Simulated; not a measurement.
# F₂H₂Se₂Sn: a spread of methods and bases

How do the results and run time of F₂H₂Se₂Sn respond when the settings are drawn wide?

Method: the settings change from run to run; program: unnamed code, Gaussian basis.

## Step 1: The molecule

The structure was relaxed beforehand with PBE0-D4 in a triple-zeta def2 set. Sn takes a core potential in def2 sets; no spin-orbit term is included.

SMILES `[F][Sn]([F])([SeH])[SeH]`, 7 atoms, charge 0, spin multiplicity 1.

Atoms are counted from 1 here; the program's logs count them from 0.

Bond lengths: F1–Sn2 1.906 Å, Sn2–F3 1.909 Å, Sn2–Se4 2.491 Å, Sn2–Se5 2.494 Å, Se4–H6 1.471 Å, Se5–H7 1.471 Å. Angles: F1–Sn2–F3 102.0°, F1–Sn2–Se4 104.3°, F1–Sn2–Se5 112.6°, F3–Sn2–Se4 113.0°, F3–Sn2–Se5 105.2°, Se4–Sn2–Se5 118.7°, Sn2–Se4–H6 89.9°, Sn2–Se5–H7 88.6°.

## Step 2: B3LYP5/def2-TZVP

Options: the search for lower states set to full.

Contents of in.yaml:

```yaml
crystal:
  periodic: [false, false, false]
  atoms:
    - {symbol: F, position_ang: [0.376706, -2.332372, 0.217137]}
    - {symbol: Sn, position_ang: [0.105218, -0.446438, 0.173739]}
    - {symbol: F, position_ang: [1.640828, 0.195676, 1.107672]}
    - {symbol: Se, position_ang: [-2.014294, -0.099940, 1.434948]}
    - {symbol: Se, position_ang: [0.298279, 0.497807, -2.126190]}
    - {symbol: H, position_ang: [-2.050780, 1.300060, 0.985195]}
    - {symbol: H, position_ang: [1.705343, 0.817206, -1.838199]}
basis:
  gaussian: {orbitals: def2-TZVP}
hamiltonian: {xc: {name: B3LYP5}}
scf: {lower_state_search: full}
output: {forces: true}
```

Command:

```console
$ dft run in.yaml --threads 4 --pin off --events-out ev --progress --plain --max-ram 11315MiB
```

Output:

```text
Functional definition: B3LYP5
  name "B3LYP5"
  cite "Stephens, Devlin, Chabalowski & Frisch, J. Phys. Chem. 98, 11623 (1994) doi:10.1021/j100096a001"
  cite "Becke, Phys. Rev. A 38, 3098 (1988) doi:10.1103/PhysRevA.38.3098"
  cite "Lee, Yang & Parr, Phys. Rev. B 37, 785 (1988) doi:10.1103/PhysRevB.37.785"
  cite "Vosko, Wilk & Nusair, Can. J. Phys. 58, 1200 (1980) doi:10.1139/p80-159"
  parameter a0 = 0.2
  parameter ax = 0.72
  parameter ac = 0.81
  exchange = (1 - a0 - ax)*slater_x + ax*b88_x + a0*exact_x
  correlation = (1 - ac)*vwn5_c + ac*lyp_c
1650 factors; their error is unknown
mean field evaluation 1: about -141989.6584 eV, gradient 5.8e1 eV
mean field evaluation 2: about -141969.2414 eV, gradient 1.3e2 eV
mean field evaluation 4: about -141994.6167 eV, gradient 5.2e0 eV
mean field evaluation 8: about -141994.6716 eV, gradient 2.1e-1 eV
mean field evaluation 16: about -141995.4003 eV, gradient 2.2e-3 eV
mean field -141995.40033322 eV, -5218.2347143066 hartree, gradient 3.6e-5 eV, S^2 0.000000; 0 other end points of the search recorded, 0 dependent functions left out
the calculation of the forces begins
reference -141995.40060816 eV, -5218.2347244104 hartree; 55, 55 occupied and 165, 165 virtual orbitals, 1650 factors
Total energy: -141995.40060816 eV, -5218.2347244104 hartree
Atom 0 at     0.376706    -2.332372     0.217137 Å, force     0.068988    -0.422326     0.016690 eV/Å
Atom 1 at     0.105218    -0.446438     0.173739 Å, force    -0.156260     0.096427    -0.078842 eV/Å
Atom 2 at     1.640828     0.195676     1.107672 Å, force     0.339951     0.129389     0.214111 eV/Å
Atom 3 at    -2.014294    -0.099940     1.434948 Å, force    -0.292005    -0.014349     0.207122 eV/Å
Atom 4 at     0.298279     0.497807    -2.126190 Å, force    -0.003615     0.112860    -0.333300 eV/Å
Atom 5 at    -2.050780     1.300060     0.985195 Å, force    -0.025943     0.071276    -0.003235 eV/Å
Atom 6 at     1.705343     0.817206    -1.838199 Å, force     0.068883     0.026722    -0.022544 eV/Å
Dipole moment:    -0.391209     0.470798    -0.277911 e Å
```

Run time: 3.2 s. Hardware: 4 threads of Intel Xeon 6975P-C, shared host; peak memory 0.85 GiB.

Largest force 0.428 eV/Å, dipole 3.23 D.

## Step 3: HSE06/def2-TZVPD

Options: D4 dispersion, high accuracy.

Edit in.yaml of step 2 so:

```diff
@@ -11,5 +11,5 @@
 basis:
-  gaussian: {orbitals: def2-TZVP}
-hamiltonian: {xc: {name: B3LYP5}}
-scf: {lower_state_search: full}
+  gaussian: {orbitals: def2-TZVPD}
+hamiltonian: {xc: {name: HSE06}, dispersion: d4}
+accuracy: high
 output: {forces: true}
```

Launched as before.

Output:

```text
Functional definition: HSE06
  name "HSE06"
  cite "Heyd, Scuseria & Ernzerhof, J. Chem. Phys. 118, 8207 (2003) doi:10.1063/1.1564060"
  cite "Krukau, Vydrov, Izmaylov & Scuseria, J. Chem. Phys. 125, 224106 (2006) doi:10.1063/1.2404663"
  cite "Heyd & Scuseria, J. Chem. Phys. 120, 7274 (2004) doi:10.1063/1.1668634"
  cite "Ernzerhof & Perdew, J. Chem. Phys. 109, 3313 (1998) doi:10.1063/1.476928"
  cite "Perdew, Burke & Ernzerhof, Phys. Rev. Lett. 77, 3865 (1996) doi:10.1103/PhysRevLett.77.3865"
  parent pbe
  parameter a = 0.25
  parameter omega = 0.11/bohr
  # The whole range is PBE's own exchange, as in plane waves. The composition of these papers is wPBEh.
  exchange = pbe_x - a*pbe_x_sr(omega) + a*exact_x_sr(omega)
  correlation = pbe_c
4290 factors; integrals over basis functions are off by at most 3.2e-8 eV
189 factors; integrals over basis functions are off by at most 1.2e-9 eV
mean field evaluation 1: about -141978.1619 eV, gradient 5.5e1 eV
mean field evaluation 2: about -141960.8756 eV, gradient 1.2e2 eV
mean field evaluation 4: about -141982.5781 eV, gradient 4.9e0 eV
mean field evaluation 8: about -141982.7493 eV, gradient 4.7e-1 eV
mean field evaluation 16: about -141982.7497 eV, gradient 2.4e-4 eV
mean field -141982.74967613 eV, -5217.7698112335 hartree, gradient 5.3e-8 eV, S^2 0.000000; 0 other end points of the search recorded, 0 dependent functions left out
the calculation of the forces begins
reference -141982.74968321 eV, -5217.7698114935 hartree; 55, 55 occupied and 213, 213 virtual orbitals, 4290 factors
Total energy: -141982.93782300 eV, -5217.7767255033 hartree
Atom 0 at     0.376706    -2.332372     0.217137 Å, force     0.006821    -0.046320     0.001333 eV/Å
Atom 1 at     0.105218    -0.446438     0.173739 Å, force    -0.036464     0.027967    -0.023916 eV/Å
Atom 2 at     1.640828     0.195676     1.107672 Å, force     0.036119     0.014964     0.027128 eV/Å
Atom 3 at    -2.014294    -0.099940     1.434948 Å, force    -0.011156    -0.001235     0.012730 eV/Å
Atom 4 at     0.298279     0.497807    -2.126190 Å, force     0.000761     0.003924    -0.015017 eV/Å
Atom 5 at    -2.050780     1.300060     0.985195 Å, force     0.001069     0.000599    -0.001282 eV/Å
Atom 6 at     1.705343     0.817206    -1.838199 Å, force     0.002850     0.000102    -0.000976 eV/Å
Dipole moment:    -0.382808     0.467471    -0.273403 e Å
```

Run time: 17 s. Hardware: 4 threads of Intel Xeon 6975P-C, shared host; peak memory 2.4 GiB.

Largest force 0.052 eV/Å, dipole 3.19 D.

## Step 4: MP2/def2-TZVP

This run has a grid of angular degree 23.

Edit in.yaml of step 3 so:

```diff
@@ -11,5 +11,4 @@
 basis:
-  gaussian: {orbitals: def2-TZVPD}
-hamiltonian: {xc: {name: HSE06}, dispersion: d4}
-accuracy: high
-output: {forces: true}
+  gaussian: {orbitals: def2-TZVP, final_grid: {core_spheres: 8, valence_spheres: 7, degree: 23}}
+hamiltonian: {xc: {name: HF}}
+correlation: {method: mp2}
```

Same command.

Output:

```text
Functional definition: HF
  name "HF"
  cite "Fock, Z. Phys. 61, 126 (1930) doi:10.1007/BF01340294"
  parent pbe
  exchange = exact_x
  correlation = 0
1642 factors; integrals over basis functions are off by at most 9.8e-4 eV
mean field evaluation 1: about -141857.0855 eV, gradient 4.5e1 eV
mean field evaluation 2: about -141857.3079 eV, gradient 4.5e1 eV
mean field evaluation 4: about -141861.1853 eV, gradient 2.7e0 eV
mean field evaluation 8: about -141861.2550 eV, gradient 2.8e-1 eV
mean field evaluation 16: about -141861.2555 eV, gradient 2.0e-6 eV
mean field -141861.25552042 eV, -5213.3049833629 hartree, gradient 2.0e-6 eV, S^2 0.000000; 0 other end points of the search recorded, 0 dependent functions left out
24 core orbitals not correlated: weight in the atoms' cores, before any rotation towards them, 1.000 or more for the frozen orbitals, at most 0.000 for the correlated occupied ones
reference -141861.25552042 eV, -5213.3049833629 hartree; 31, 31 occupied and 165, 165 virtual orbitals, 1642 factors
second order -36.81883479 eV of doubles, -0.00000000 eV of singles
Total energy: -141898.07435521 eV, -5214.6580505846 hartree
```

It took 2.8 s on 4 threads of Intel Xeon 6975P-C, shared host; peak memory 0.69 GiB.

## Step 5: LC-wPBE/def2-mTZVPP

Set apart from the defaults: the search for lower states set to full.

Edit in.yaml of step 4 so:

```diff
@@ -11,4 +11,5 @@
 basis:
-  gaussian: {orbitals: def2-TZVP, final_grid: {core_spheres: 8, valence_spheres: 7, degree: 23}}
-hamiltonian: {xc: {name: HF}}
-correlation: {method: mp2}
+  gaussian: {orbitals: def2-mTZVPP}
+hamiltonian: {xc: {name: LC-wPBE}}
+scf: {lower_state_search: full}
+output: {forces: true}
```

Same command.

Output:

```text
Functional definition: LC-wPBE
  name "LC-wPBE"
  cite "Vydrov & Scuseria, J. Chem. Phys. 125, 234109 (2006) doi:10.1063/1.2409292"
  cite "Heyd & Scuseria, J. Chem. Phys. 120, 7274 (2004) doi:10.1063/1.1668634"
  cite "Ernzerhof & Perdew, J. Chem. Phys. 109, 3313 (1998) doi:10.1063/1.476928"
  cite "Perdew, Burke & Ernzerhof, Phys. Rev. Lett. 77, 3865 (1996) doi:10.1103/PhysRevLett.77.3865"
  parent pbe
  parameter omega = 0.4/bohr
  exchange = pbe_x_sr(omega) + exact_x_lr(omega)
  correlation = pbe_c
1537 factors; their error is unknown
469 factors; integrals over basis functions are off by at most 1.6e-5 eV
mean field evaluation 1: about -141977.6610 eV, gradient 5.7e1 eV
mean field evaluation 2: about -141974.9251 eV, gradient 7.8e1 eV
mean field evaluation 4: about -141982.8454 eV, gradient 1.3e0 eV
mean field evaluation 8: about -141982.8504 eV, gradient 3.7e-2 eV
mean field evaluation 16: about -141982.7886 eV, gradient 2.1e-4 eV
mean field -141982.78857107 eV, -5217.7712405960 hartree, gradient 5.9e-5 eV, S^2 0.000000; 0 other end points of the search recorded, 0 dependent functions left out
the calculation of the forces begins
reference -141982.78857107 eV, -5217.7712405963 hartree; 55, 55 occupied and 111, 111 virtual orbitals, 1537 factors
Total energy: -141982.78857107 eV, -5217.7712405963 hartree
Atom 0 at     0.376706    -2.332372     0.217137 Å, force     0.037079    -0.251843    -0.015966 eV/Å
Atom 1 at     0.105218    -0.446438     0.173739 Å, force    -0.456221     0.219388    -0.214310 eV/Å
Atom 2 at     1.640828     0.195676     1.107672 Å, force     0.186711     0.115905     0.112815 eV/Å
Atom 3 at    -2.014294    -0.099940     1.434948 Å, force     0.279678     0.240393    -0.269311 eV/Å
Atom 4 at     0.298279     0.497807    -2.126190 Å, force     0.223719    -0.051216     0.363142 eV/Å
Atom 5 at    -2.050780     1.300060     0.985195 Å, force    -0.030325    -0.225527     0.099544 eV/Å
Atom 6 at     1.705343     0.817206    -1.838199 Å, force    -0.240642    -0.047100    -0.075914 eV/Å
Dipole moment:    -0.337673     0.498233    -0.271539 e Å
```

Wall time 1.6 s (4 threads of Intel Xeon 6975P-C, shared host).

Largest force 0.550 eV/Å, dipole 3.17 D.

## Step 6: B3LYP5/def2-SVP

Edit in.yaml of step 5 so:

```diff
@@ -11,5 +11,4 @@
 basis:
-  gaussian: {orbitals: def2-mTZVPP}
-hamiltonian: {xc: {name: LC-wPBE}}
-scf: {lower_state_search: full}
+  gaussian: {orbitals: def2-SVP}
+hamiltonian: {xc: {name: B3LYP5}}
 output: {forces: true}
```

Same command.

Output:

```text
Functional definition: B3LYP5
  name "B3LYP5"
  cite "Stephens, Devlin, Chabalowski & Frisch, J. Phys. Chem. 98, 11623 (1994) doi:10.1021/j100096a001"
  cite "Becke, Phys. Rev. A 38, 3098 (1988) doi:10.1103/PhysRevA.38.3098"
  cite "Lee, Yang & Parr, Phys. Rev. B 37, 785 (1988) doi:10.1103/PhysRevB.37.785"
  cite "Vosko, Wilk & Nusair, Can. J. Phys. 58, 1200 (1980) doi:10.1139/p80-159"
  parameter a0 = 0.2
  parameter ax = 0.72
  parameter ac = 0.81
  exchange = (1 - a0 - ax)*slater_x + ax*b88_x + a0*exact_x
  correlation = (1 - ac)*vwn5_c + ac*lyp_c
1314 factors; integrals over basis functions are off by at most 1.1e-3 eV
mean field evaluation 1: about -141967.2091 eV, gradient 5.2e1 eV
mean field evaluation 2: about -141950.4324 eV, gradient 1.1e2 eV
mean field evaluation 4: about -141971.6558 eV, gradient 4.7e0 eV
mean field evaluation 8: about -141971.7817 eV, gradient 2.3e-1 eV
mean field evaluation 16: about -141971.7818 eV, gradient 9.4e-5 eV
mean field -141971.78178966 eV, -5217.3667488402 hartree, gradient 5.5e-5 eV, S^2 0.000000; 0 other end points of the search recorded, 0 dependent functions left out
the calculation of the forces begins
reference -141971.78204006 eV, -5217.3667580419 hartree; 55, 55 occupied and 73, 73 virtual orbitals, 1314 factors
Total energy: -141971.78204006 eV, -5217.3667580419 hartree
Atom 0 at     0.376706    -2.332372     0.217137 Å, force     0.163128    -0.913402     0.017754 eV/Å
Atom 1 at     0.105218    -0.446438     0.173739 Å, force    -0.497161     0.301982    -0.234624 eV/Å
Atom 2 at     1.640828     0.195676     1.107672 Å, force     0.738965     0.295761     0.435698 eV/Å
Atom 3 at    -2.014294    -0.099940     1.434948 Å, force    -0.433286    -0.052931     0.301455 eV/Å
Atom 4 at     0.298279     0.497807    -2.126190 Å, force    -0.093723     0.164258    -0.504956 eV/Å
Atom 5 at    -2.050780     1.300060     0.985195 Å, force    -0.030118     0.162164    -0.032676 eV/Å
Atom 6 at     1.705343     0.817206    -1.838199 Å, force     0.152195     0.042168     0.017350 eV/Å
Dipole moment:    -0.354574     0.483003    -0.270176 e Å
```

Run time: 1.4 s. Hardware: 4 threads of Intel Xeon 6975P-C, shared host.

Largest force 0.928 eV/Å, dipole 3.16 D.

(Continued in part 2 of 2.)
